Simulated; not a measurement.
# An interface of In on MoS2, part 2 of 3

The task, for MoS2: strain In to the base's plane, then build the interface, and read its line-up and energy.

DFT PBE+D3(BJ), scalar-relativistic, plane waves, PAW.

## (6) The interface relaxed

File input.yaml:

```yaml
crystal:
  lattice:
    - [5.4610674349, 0.0, 0.0]
    - [-2.7305337175, 4.7294231304, 0.0]
    - [0.0, 0.0, 32.440932179]
  atoms:
    - { symbol: S, position: [0.3333333333, 0.3333333333, 0.2311894109] }
    - { symbol: S, position: [0.6666666667, 0.0, 0.2311894109] }
    - { symbol: S, position: [0.0, 0.6666666667, 0.2311894109] }
    - { symbol: Mo, position: [0.6666666667, 0.6666666667, 0.2794118875] }
    - { symbol: Mo, position: [0.0, 0.3333333333, 0.2794118875] }
    - { symbol: Mo, position: [0.3333333333, 0.0, 0.2794118875] }
    - { symbol: S, position: [0.3333333333, 0.3333333333, 0.3275871468] }
    - { symbol: S, position: [0.6666666667, 0.0, 0.3275871468] }
    - { symbol: S, position: [0.0, 0.6666666667, 0.3275871468] }
    - { symbol: S, position: [0.0, 0.0, 0.41603413] }
    - { symbol: S, position: [0.3333333333, 0.6666666667, 0.41603413] }
    - { symbol: S, position: [0.6666666667, 0.3333333333, 0.41603413] }
    - { symbol: Mo, position: [0.3333333333, 0.3333333333, 0.4642566066] }
    - { symbol: Mo, position: [0.6666666667, 0.0, 0.4642566066] }
    - { symbol: Mo, position: [0.0, 0.6666666667, 0.4642566066] }
    - { symbol: S, position: [0.0, 0.0, 0.5124318659] }
    - { symbol: S, position: [0.3333333333, 0.6666666667, 0.5124318659] }
    - { symbol: S, position: [0.6666666667, 0.3333333333, 0.5124318659] }
    - { symbol: In, position: [0.6666666667, 0.3333333333, 0.5901115079] }
    - { symbol: In, position: [0.3333333333, 0.6666666667, 0.5901115079] }
    - { symbol: In, position: [0.0, 0.0, 0.5901115079] }
    - { symbol: In, position: [0.3573677911, 0.0240344578, 0.6794610485] }
    - { symbol: In, position: [0.0240344578, 0.3573677911, 0.6794610485] }
    - { symbol: In, position: [0.6907011244, 0.6907011244, 0.6794610485] }
    - { symbol: In, position: [0.0480689155, 0.7147355822, 0.7688105891] }
    - { symbol: In, position: [0.7147355822, 0.0480689155, 0.7688105891] }
    - { symbol: In, position: [0.3814022489, 0.3814022489, 0.7688105891] }
basis:
  ecutwfc: 420
kpoints:
  mp_grid: { grid: [9, 9, 1] }
hamiltonian:
  xc: pbe
  dispersion: d3bj
scf:
  occupations: { method: gaussian, width: 0.1 }
output:
  forces: true
  eigenvalues: true
  populations: true
relax:
  adjacent_minimum: "off"
  f_tol: 0.03
  max_steps: 70
efield:
  axis: 3
  dipole_correction: true
  ramp_width: 0.04
```

Command:

```bash
$ dft run input.yaml --threads 8 --pin off --max-ram 20480MiB --backend cpu --events-out ev --progress --plain --runs-dir out
```

The log of the run:

```text
Warning: RAYON_NUM_THREADS=8 ignored (pool sized by the plan → 8); use --threads N
Engine: dft, x86_64-unknown-linux-gnu
Pseudopotentials: kind: paw
Pseudopotential: S, paw, valence charge 6, recommended cutoff 420 eV (normal), S.paw
Pseudopotential: Mo, paw, valence charge 14, recommended cutoff 420 eV (normal), Mo.paw
Pseudopotential: In, paw, valence charge 13, recommended cutoff 420 eV (normal), In.paw
Functional definition: PBE
  parameter kappa = 0.804
  parameter beta = 0.06672455060314922
  exchange = pbe_x(kappa = kappa, mu = beta*pi^2/3)
  correlation = pbe_c(beta = beta)
Crystal: 27 atoms, lattice volume = 837.875 Å³
Basis set: ecut = 420 eV, 16363 PW (Γ), exchange–correlation on 80×80×450 points (8 copies of the dense FFT grid, shifted against one another)
Bands: 164, of which v1, the nominal top of the filled ones, is band 137 counted from 1 (136 counted from 0)
Symmetry: 6 space group operations
Space group: Cm (ITA 8), of the structure as read, at distance tolerance 9.4e-5 Å
k-points: 25 of 81 (time reversal used)
Non-local potential: S, projectors of the file, l = 0: 2, l = 1: 2, l = 2: 2
Non-local potential: Mo, projectors of the file, l = 0: 3, l = 1: 2, l = 2: 2, l = 3: 1
Non-local potential: In, projectors of the file, l = 0: 2, l = 1: 2, l = 2: 2, l = 3: 2
PAW form: soft (Blöchl's): semilocal exchange-correlation on the pseudo side does not see the compensation charge
PAW one-centre angular grid: S, 110 points (default); XC on 64 Gauss nodes
PAW one-centre angular grid: Mo, 590 points (default); XC on 64 Gauss nodes
PAW one-centre angular grid: In, 590 points (default); XC on 64 Gauss nodes
Initial density: superposition of atomic densities (neutral atoms: chi_scale 0, normalization atom), corrected by the library's trained network
Initial wavefunctions: pseudopotential atomic-orbital guess
Functional: x = pbe(κ = 0.804, μ = 0.2195149727645171), c = pbe(β = 0.06672455060314922)
SCF iter   1: F=—  HF=-90965.566308 eV  |F-HF|=—  |Δ(HF+E_count)|=         —  Δρ=5.45e-3  dr2=8.25e0  ethr=1.77e-3  p=0.155 e·Å  D=3.34e-2 V/Å  ΔV_dip=-1.08 eV  dr2_dipole=3.22e0  V_vac-E_F(+/−)=3.70/4.79 eV  ⟨swp⟩=7.4  Hψ=17856  notcnv=0
efield: sawtooth ramp at fractional position 0.9800 (placed from the atoms, in the widest stretch of the axis that holds none; the zero of the levels goes with the place), width 0.0400; the density the first Hamiltonian is built on has a dipole p = 0.155 e·Å; the dipole correction subtracts the counter field D = 3.34e-2 V/Å, which shifts the + side's vacuum level by -1.08 eV against the − side's; the planar-averaged density in the ramp window peaks in size at 7.0e-5 e/Å³
preconditioner: auto → LDOS  [metal: Δε(μ)=0.011 eV  Ē_g=11.088 eV  σ=0.100 eV  W_gap=0.06  n_scr=136 (ndim 8)  ℏωp=19.2 eV  f_vac=0.358  D(μ)=5.47/eV (n_scr^D=10)  β→1.0]
SCF iter   2: F=—  HF=-90966.714472 eV  |F-HF|=—  |Δ(HF+E_count)|=    1.15e0  Δρ=1.24e-2  dr2=2.83e1  ethr=1.77e-3  p=0.372 e·Å  D=8.04e-2 V/Å  ΔV_dip=-2.61 eV  dr2_dipole=5.71e-1  V_vac-E_F(+/−)=4.07/6.67 eV  ⟨swp⟩=2.1  Hψ=5751  notcnv=0  defer=452  recentre
SCF iter   3: F=—  HF=-90965.649501 eV  |F-HF|=—  |Δ(HF+E_count)|=    1.06e0  Δρ=6.00e-3  dr2=8.28e0  ethr=1.77e-3  p=0.058 e·Å  D=1.26e-2 V/Å  ΔV_dip=-0.41 eV  dr2_dipole=1.11e0  V_vac-E_F(+/−)=3.72/4.13 eV  ⟨swp⟩=2.1  Hψ=6128  notcnv=0  defer=69
SCF iter   4: F=—  HF=-90965.384664 eV  |F-HF|=—  |Δ(HF+E_count)|=   2.65e-1  Δρ=3.06e-3  dr2=2.08e0  ethr=1.77e-3  p=0.091 e·Å  D=1.96e-2 V/Å  ΔV_dip=-0.64 eV  dr2_dipole=3.49e-1  V_vac-E_F(+/−)=3.75/4.39 eV  ⟨swp⟩=1.0  Hψ=4725  notcnv=0  defer=13
SCF iter   5: F=—  HF=-90965.318971 eV  |F-HF|=—  |Δ(HF+E_count)|=   6.57e-2  Δρ=5.22e-4  dr2=3.17e-2  ethr=7.62e-4  p=0.110 e·Å  D=2.37e-2 V/Å  ΔV_dip=-0.77 eV  dr2_dipole=1.58e-2  V_vac-E_F(+/−)=3.77/4.54 eV  ⟨swp⟩=2.4  Hψ=5998  notcnv=0  defer=144
SCF iter   6: F=—  HF=-90965.320253 eV  |F-HF|=—  |Δ(HF+E_count)|=   1.28e-3  Δρ=3.33e-4  dr2=1.52e-3  ethr=1.16e-5  p=0.117 e·Å  D=2.53e-2 V/Å  ΔV_dip=-0.82 eV  dr2_dipole=3.91e-4  V_vac-E_F(+/−)=3.72/4.54 eV  ⟨swp⟩=2.0  Hψ=4815  notcnv=0  defer=297
SCF iter   7: F=—  HF=-90965.320584 eV  |F-HF|=—  |Δ(HF+E_count)|=   3.31e-4  Δρ=1.48e-4  dr2=1.64e-3  ethr=5.58e-7  p=0.118 e·Å  D=2.54e-2 V/Å  ΔV_dip=-0.82 eV  dr2_dipole=1.02e-3  V_vac-E_F(+/−)=3.69/4.52 eV  ⟨swp⟩=2.1  Hψ=6823  notcnv=0  defer=297
SCF iter   8: F=—  HF=-90965.320560 eV  |F-HF|=—  |Δ(HF+E_count)|=   2.40e-5  Δρ=9.65e-5  dr2=4.39e-4  ethr=5.58e-7  p=0.119 e·Å  D=2.56e-2 V/Å  ΔV_dip=-0.83 eV  dr2_dipole=1.99e-4  V_vac-E_F(+/−)=3.69/4.52 eV  ⟨swp⟩=2.0  Hψ=4796  notcnv=0  defer=294
SCF iter   9: F=—  HF=-90965.320546 eV  |F-HF|=—  |Δ(HF+E_count)|=   1.35e-5  Δρ=5.98e-5  dr2=3.66e-4  ethr=1.61e-7  p=0.119 e·Å  D=2.58e-2 V/Å  ΔV_dip=-0.84 eV  dr2_dipole=1.90e-4  V_vac-E_F(+/−)=3.69/4.52 eV  ⟨swp⟩=2.4  Hψ=4958  notcnv=0  defer=293
SCF iter  10: F=-90965.320531 eV  HF=-90965.320536 eV  |F-HF|=5.48e-6  |Δ(HF+E_count)|=   9.95e-6  Δρ=1.85e-5  dr2=7.10e-6  ethr=8.24e-9  p=0.120 e·Å  D=2.60e-2 V/Å  ΔV_dip=-0.84 eV  dr2_dipole=1.85e-6  V_vac-E_F(+/−)=3.68/4.53 eV  ⟨swp⟩=12.2  Hψ=22439  notcnv=0
SCF 1 converged in 10 iterations: F = -90965.320531 eV  dr2 = 7.10e-6
relax step   1: F+E_penalty+E_count = -90965.32053099 eV  Δ(F+E_penalty+E_count) = +0.000e0 eV  max|allowed force component| = 1.411e0 eV/Å  Δτ_max = 0.0000 Å  (10 SCF iters, dr2 threshold 2.25e-5 eV, accepted)
[... 14 lines left out ...]
relax step   2: F+E_penalty+E_count = -90965.91120257 eV  Δ(F+E_penalty+E_count) = -5.907e-1 eV  max|allowed force component| = 6.400e-1 eV/Å  Δτ_max = 0.1644 Å  (8 SCF iters, dr2 threshold 1.00e-4 eV, accepted)
[... 11 lines left out ...]
relax step   3: F+E_penalty+E_count = -90966.04465212 eV  Δ(F+E_penalty+E_count) = -1.334e-1 eV  max|allowed force component| = 1.238e-1 eV/Å  Δτ_max = 0.1136 Å  (8 SCF iters, dr2 threshold 2.56e-5 eV, accepted)
[... 12 lines left out ...]
relax step   4: F+E_penalty+E_count = -90966.06620165 eV  Δ(F+E_penalty+E_count) = -2.155e-2 eV  max|allowed force component| = 4.625e-2 eV/Å  Δτ_max = 0.0729 Å  (9 SCF iters, dr2 threshold 9.58e-7 eV, accepted)
[... 13 lines left out ...]
relax step   5: F+E_penalty+E_count = -90966.06993536 eV  Δ(F+E_penalty+E_count) = -3.734e-3 eV  max|allowed force component| = 4.256e-3 eV/Å  Δτ_max = 0.0446 Å  (10 SCF iters, accepted)
SCF converged after 10 iterations
Free energy (F): -90966.069935 eV
Harris-Foulkes:  -90966.069935 eV  (|F-HF|=1.53e-8)
Internal energy: -90966.046174 eV  (E = F + TS)
E sigma→0 (E₀):  -90966.058055 eV
Entropy (-TS):   -0.023762 eV (-0.880 meV/atom)
Fermi energy:    6.065143 eV
Dipole field:    D = 0.026337 V/Å  (p = 0.121951 e·Å, saw-weighted, corrected)
Work function:   Φ+ = 3.6617 eV   Φ− = 4.5161 eV
Levels:          The Fermi level and band energies are counted from a zero that moves with the ramp; work functions are not
--- Per-component energies (eV) ---
  E_band       = -2547.891599
  E_kinetic    = 6120.440741
  E_local      = -213232.111322  (includes V_loc(G=0)·N_el)
  E_nonlocal   = 4490.873655
  E_hartree    = 103511.412403
  E_xc         = -4219.483406
  E_vxc        = -3336.056566  (∫ρ·V_xc dr)
  E_paw        = -63779.828868  (= ΣΔE_a)
  E_vpaw       = -3612.730388  (= ΣTr[D̂ρ^β])
  E_aug_tail   = 0.000469  (compensation charges beyond the density's cutoff)
  E_efield     = 0.001606  (sawtooth field / dipole correction)
  E_vefield    = -1.154664  (∫n·V_field dr)
  E_ewald      = 76152.770462
  E_disp       = -10.121915  (pairwise vdW)
  E_smearing   = -0.023762  (= −TS)
  E_closure    = -0.000000  (closes the sum)
  Σ components = -90966.069935   (vs F -90966.069935, Δ=0.00e0)
--- Forces (eV/Å), atoms counted from 1 ---
  atom   1  S     -0.00024769    -0.00042901    -0.00183534
  atom   2  S     -0.00024769    -0.00042901    -0.00183534
  atom   3  S     -0.00024769    -0.00042901    -0.00183534
  atom   4  Mo    -0.00008462    -0.00014656    -0.00296543
  atom   5  Mo    -0.00008462    -0.00014656    -0.00296543
  atom   6  Mo    -0.00008462    -0.00014656    -0.00296543
  atom   7  S      0.00001544     0.00002674    -0.00224593
  atom   8  S      0.00001544     0.00002674    -0.00224593
  atom   9  S      0.00001544     0.00002674    -0.00224593
  atom  10  S     -0.00059954    -0.00103844    -0.00127665
  atom  11  S     -0.00059954    -0.00103844    -0.00127665
  atom  12  S     -0.00059954    -0.00103844    -0.00127665
  atom  13  Mo     0.00053538     0.00092730     0.00066137
  atom  14  Mo     0.00053538     0.00092730     0.00066137
  atom  15  Mo     0.00053538     0.00092730     0.00066137
  atom  16  S     -0.00025087    -0.00043452     0.00203226
  atom  17  S     -0.00025087    -0.00043452     0.00203226
  atom  18  S     -0.00025087    -0.00043452     0.00203226
  atom  19  In     0.00074023     0.00128211     0.00424997
  atom  20  In     0.00074023     0.00128211     0.00424997
  atom  21  In     0.00074023     0.00128211     0.00424997
  atom  22  In     0.00052181     0.00090380     0.00342724
  atom  23  In     0.00052181     0.00090380     0.00342724
  atom  24  In     0.00052181     0.00090380     0.00342724
  atom  25  In    -0.00063171    -0.00109416    -0.00209894
  atom  26  In    -0.00063171    -0.00109416    -0.00209894
  atom  27  In    -0.00063171    -0.00109416    -0.00209894
  max |Σ_I F_I| component: 1.54e-4 eV/Å
--- Band table (eV; the first three rows and the last of 25) ---
  k-point 0: bands = ["-56.3495", "-56.3016", "-56.3016", "-56.1754", "-56.1276", "-56.1276", "-30.5742", "-30.5742", "-30.5277", "-30.5277", "-30.5219", "-30.4278", "-30.4278", "-30.4001", "-30.4001", "-30.3537", "-30.3537", "-30.3356", "-30.2662", "-30.2659", "-30.2418", "-30.2418", "-30.0925", "-30.0924", "-9.8881", "-9.5472", "-8.9068", "-8.8662", "-8.8417", "-8.7877", "-8.7877", "-8.7823", "-8.7823", "-8.7665", "-8.7660", "-8.7561", "-8.7561", "-8.7497", "-8.7469", "-8.7184", "-8.7181", "-8.6688", "-8.6688", "-8.6587", "-8.6587", "-8.6530", "-8.6530", "-8.6003", "-8.6003", "-8.5976", "-8.5976", "-8.5883", "-8.5755", "-8.5755", "-8.5652", "-8.5652", "-8.5634", "-8.5634", "-8.5420", "-8.5420", "-8.5298", "-8.5130", "-8.4930", "-8.4930", "-8.4772", "-8.4740", "-8.4409", "-8.4409", "-8.4168", "-8.4160", "-8.4160", "-8.4089", "-8.1724", "-7.6551", "-7.6551", "-7.4800", "-7.4800", "-7.3266", "-7.3266", "-7.2557", "-7.2557", "-3.6937", "-2.5757", "-1.6265", "-1.1155", "-1.1155", "-1.0155", "-0.8783", "-0.8783", "-0.4170", "-0.3448", "-0.3448", "-0.0576", "-0.0576", "0.2633", "0.2633", "0.3739", "0.3739", "0.6509", "0.6509", "0.9185", "0.9185", "1.4746", "1.4746", "1.7063", "1.7063", "1.8585", "1.8587", "1.8640", "1.9113", "1.9113", "2.0639", "2.0639", "2.4895", "2.4895", "2.8401", "2.9643", "2.9669", "3.1903", "3.1904", "3.4649", "3.4649", "3.7346", "3.7346", "3.7519", "3.8903", "3.8903", "4.3549", "4.4054", "4.4054", "4.6564", "4.6564", "5.1179", "5.2114", "5.2114", "5.2446", "5.2446", "5.3171", "5.3171", "6.2277", "6.2277", "6.4245", "6.4245", "6.7128", "6.7128", "6.7503", "6.7503", "6.7946", "6.7946", "6.8013", "7.1875", "7.1908", "7.3891", "7.3896", "7.5015", "7.5015", "7.5324", "7.5333", "7.5654", "7.5654", "7.7257", "7.7260", "8.1630", "8.1630"]
[... 3 lines left out ...]
--- Relaxed structure (5 steps of the walk, 5 accepted, 0 SCFs on fresh bases) ---
  F+E_penalty+E_count = -90966.06993536 eV   max|allowed force component| = 4.256e-3 eV/Å
  atoms:
    - { symbol: S, position: [0.33105915061552227, 0.3310591506155222, 0.2264959438183541] }
    - { symbol: S, position: [0.6643924839488556, -0.0022741827178110186, 0.2264959438183541] }
    - { symbol: S, position: [-0.002274182717811102, 0.6643924839488555, 0.2264959438183541] }
    - { symbol: Mo, position: [0.6643831428274903, 0.6643831428274904, 0.274827640166845] }
    - { symbol: Mo, position: [-0.002283523839176377, 0.3310498094941569, 0.274827640166845] }
    - { symbol: Mo, position: [0.33104980949415697, -0.0022835238391763543, 0.274827640166845] }
    - { symbol: S, position: [0.3310374838459319, 0.33103748384593196, 0.32303432361096035] }
    - { symbol: S, position: [0.6643708171792653, -0.002295849487401379, 0.32303432361096035] }
    - { symbol: S, position: [-0.002295849487401469, 0.6643708171792652, 0.32303432361096035] }
    - { symbol: S, position: [-0.0028347177532362473, -0.002834717753236249, 0.411407276541775] }
    - { symbol: S, position: [0.3304986155800971, 0.6638319489134303, 0.411407276541775] }
    - { symbol: S, position: [0.6638319489134304, 0.3304986155800971, 0.411407276541775] }
    - { symbol: Mo, position: [0.3304748916544765, 0.3304748916544765, 0.4596972339612907] }
    - { symbol: Mo, position: [0.6638082249878099, -0.0028584416788567718, 0.4596972339612907] }
    - { symbol: Mo, position: [-0.0028584416788567935, 0.6638082249878099, 0.4596972339612907] }
    - { symbol: S, position: [-0.002782464853246512, -0.0027824648532465135, 0.5081510585856421] }
    - { symbol: S, position: [0.33055086848008686, 0.6638842018134202, 0.5081510585856421] }
    - { symbol: S, position: [0.6638842018134202, 0.3305508684800868, 0.5081510585856421] }
    - { symbol: In, position: [0.6827133553735488, 0.3493800220402154, 0.6012237121149244] }
    - { symbol: In, position: [0.3493800220402154, 0.6827133553735486, 0.6012237121149244] }
    - { symbol: In, position: [0.016046688706882035, 0.016046688706882035, 0.6012237121149244] }
    - { symbol: In, position: [0.36727238765077563, 0.03393905431744223, 0.6888554324227728] }
    - { symbol: In, position: [0.03393905431744221, 0.3672723876507756, 0.6888554324227728] }
    - { symbol: In, position: [0.700605720984109, 0.7006057209841088, 0.6888554324227728] }
    - { symbol: In, position: [0.03744681060540411, 0.7041134772720707, 0.7756015719774354] }
    - { symbol: In, position: [0.7041134772720707, 0.03744681060540404, 0.7756015719774354] }
    - { symbol: In, position: [0.37078014393873737, 0.37078014393873726, 0.7756015719774354] }
--- Löwdin populations: 27 sites ---
  site symbol       q [e]
     0      S      6.0574
     1      S      6.0574
     2      S      6.0574
     3     Mo     13.6859
     4     Mo     13.6859
     5     Mo     13.6859
     6      S      6.0590
     7      S      6.0590
     8      S      6.0590
     9      S      6.0460
    10      S      6.0460
    11      S      6.0460
    12     Mo     13.7025
    13     Mo     13.7025
    14     Mo     13.7025
    15      S      6.0345
    16      S      6.0345
    17      S      6.0345
    18     In     12.9907
    19     In     12.9907
    20     In     12.9907
    21     In     12.9921
    22     In     12.9921
    23     In     12.9921
    24     In     12.9594
    25     In     12.9594
    26     In     12.9594
  spilling = 0.005192 (of n_electrons = 273.000000)
```

It took 4.2 min on 8 threads of Intel Xeon Platinum 8488C (Sapphire Rapids), shared host; peak memory 6.2 GiB.

The steps of the relaxation:

```csv
step,energy from step 1 (eV/cell),largest force component (eV/Å)
1,0.0000,1.4111
2,-0.5907,0.6400
3,-0.7241,0.1238
4,-0.7457,0.0462
5,-0.7494,0.0043
```

Step 1 is the start.

A dipole layer in the vacuum cancels the field that periodic copies would set up if the slab's two faces differ.

This gives work function 3.66 eV (top face), 4.52 eV (bottom face); dipole along +c 0.122 e·Å per cell.

Plane-averaged electrostatic potential energy of an electron across the slab, counted from the Fermi level:

z (Å), V (eV) and a bar:
```
     1.44       4.52 ##############################
     2.02       4.52 ##############################
     2.60       4.52 ##############################
     3.17       4.52 ##############################
     3.75       4.52 ##############################
     4.61       4.51 ##############################
     5.19       4.46 ##############################
     5.77       4.16 ##############################
     6.34       2.32 ###########################
     6.92      -6.21 ################
     7.50      -9.37 ############
     8.07      -7.73 ##############
     8.65     -17.90 #
     9.23     -17.12 ##
     9.80      -7.70 ##############
    10.67      -8.57 #############
    11.25      -0.37 ########################
    11.82       3.26 ############################
    12.40       1.61 ##########################
    12.98      -7.18 ###############
    13.55      -9.54 ############
    14.13      -8.35 ##############
    14.71     -18.92 
    15.28     -16.22 ###
    15.86      -7.90 ##############
    16.73      -8.59 #############
    17.30      -0.17 ########################
    17.88       2.36 ###########################
    18.46      -0.26 ########################
    19.03      -9.79 ############
    19.61     -13.41 #######
    20.19      -6.08 ################
    20.76       0.75 #########################
    21.34      -0.77 #######################
    21.92     -10.43 ###########
    22.78     -10.41 ###########
    23.36      -0.79 #######################
    23.93       0.56 #########################
    24.51      -6.72 ################
    25.09     -13.50 #######
    25.66      -9.16 ############
    26.24       0.19 ########################
    26.82       2.83 ############################
    27.39       3.46 #############################
    27.97       3.61 #############################
    28.84       3.66 #############################
    29.41       3.66 #############################
    29.99       3.66 #############################
    30.57       3.66 #############################
    31.14       3.66 #############################
```

Per atom:

```tsv
atom	Löwdin electrons
S1	6.06
S2	6.06
S3	6.06
Mo4	13.69
Mo5	13.69
Mo6	13.69
S7	6.06
S8	6.06
S9	6.06
S10	6.05
S11	6.05
S12	6.05
Mo13	13.70
Mo14	13.70
Mo15	13.70
S16	6.03
S17	6.03
S18	6.03
In19	12.99
In20	12.99
In21	12.99
In22	12.99
In23	12.99
In24	12.99
In25	12.96
In26	12.96
In27	12.96
```

The Löwdin counts miss 1.42 of the 273 electrons, which the atomic orbitals do not span, so they are no charges.

(Part 2 of 3 ends here.)
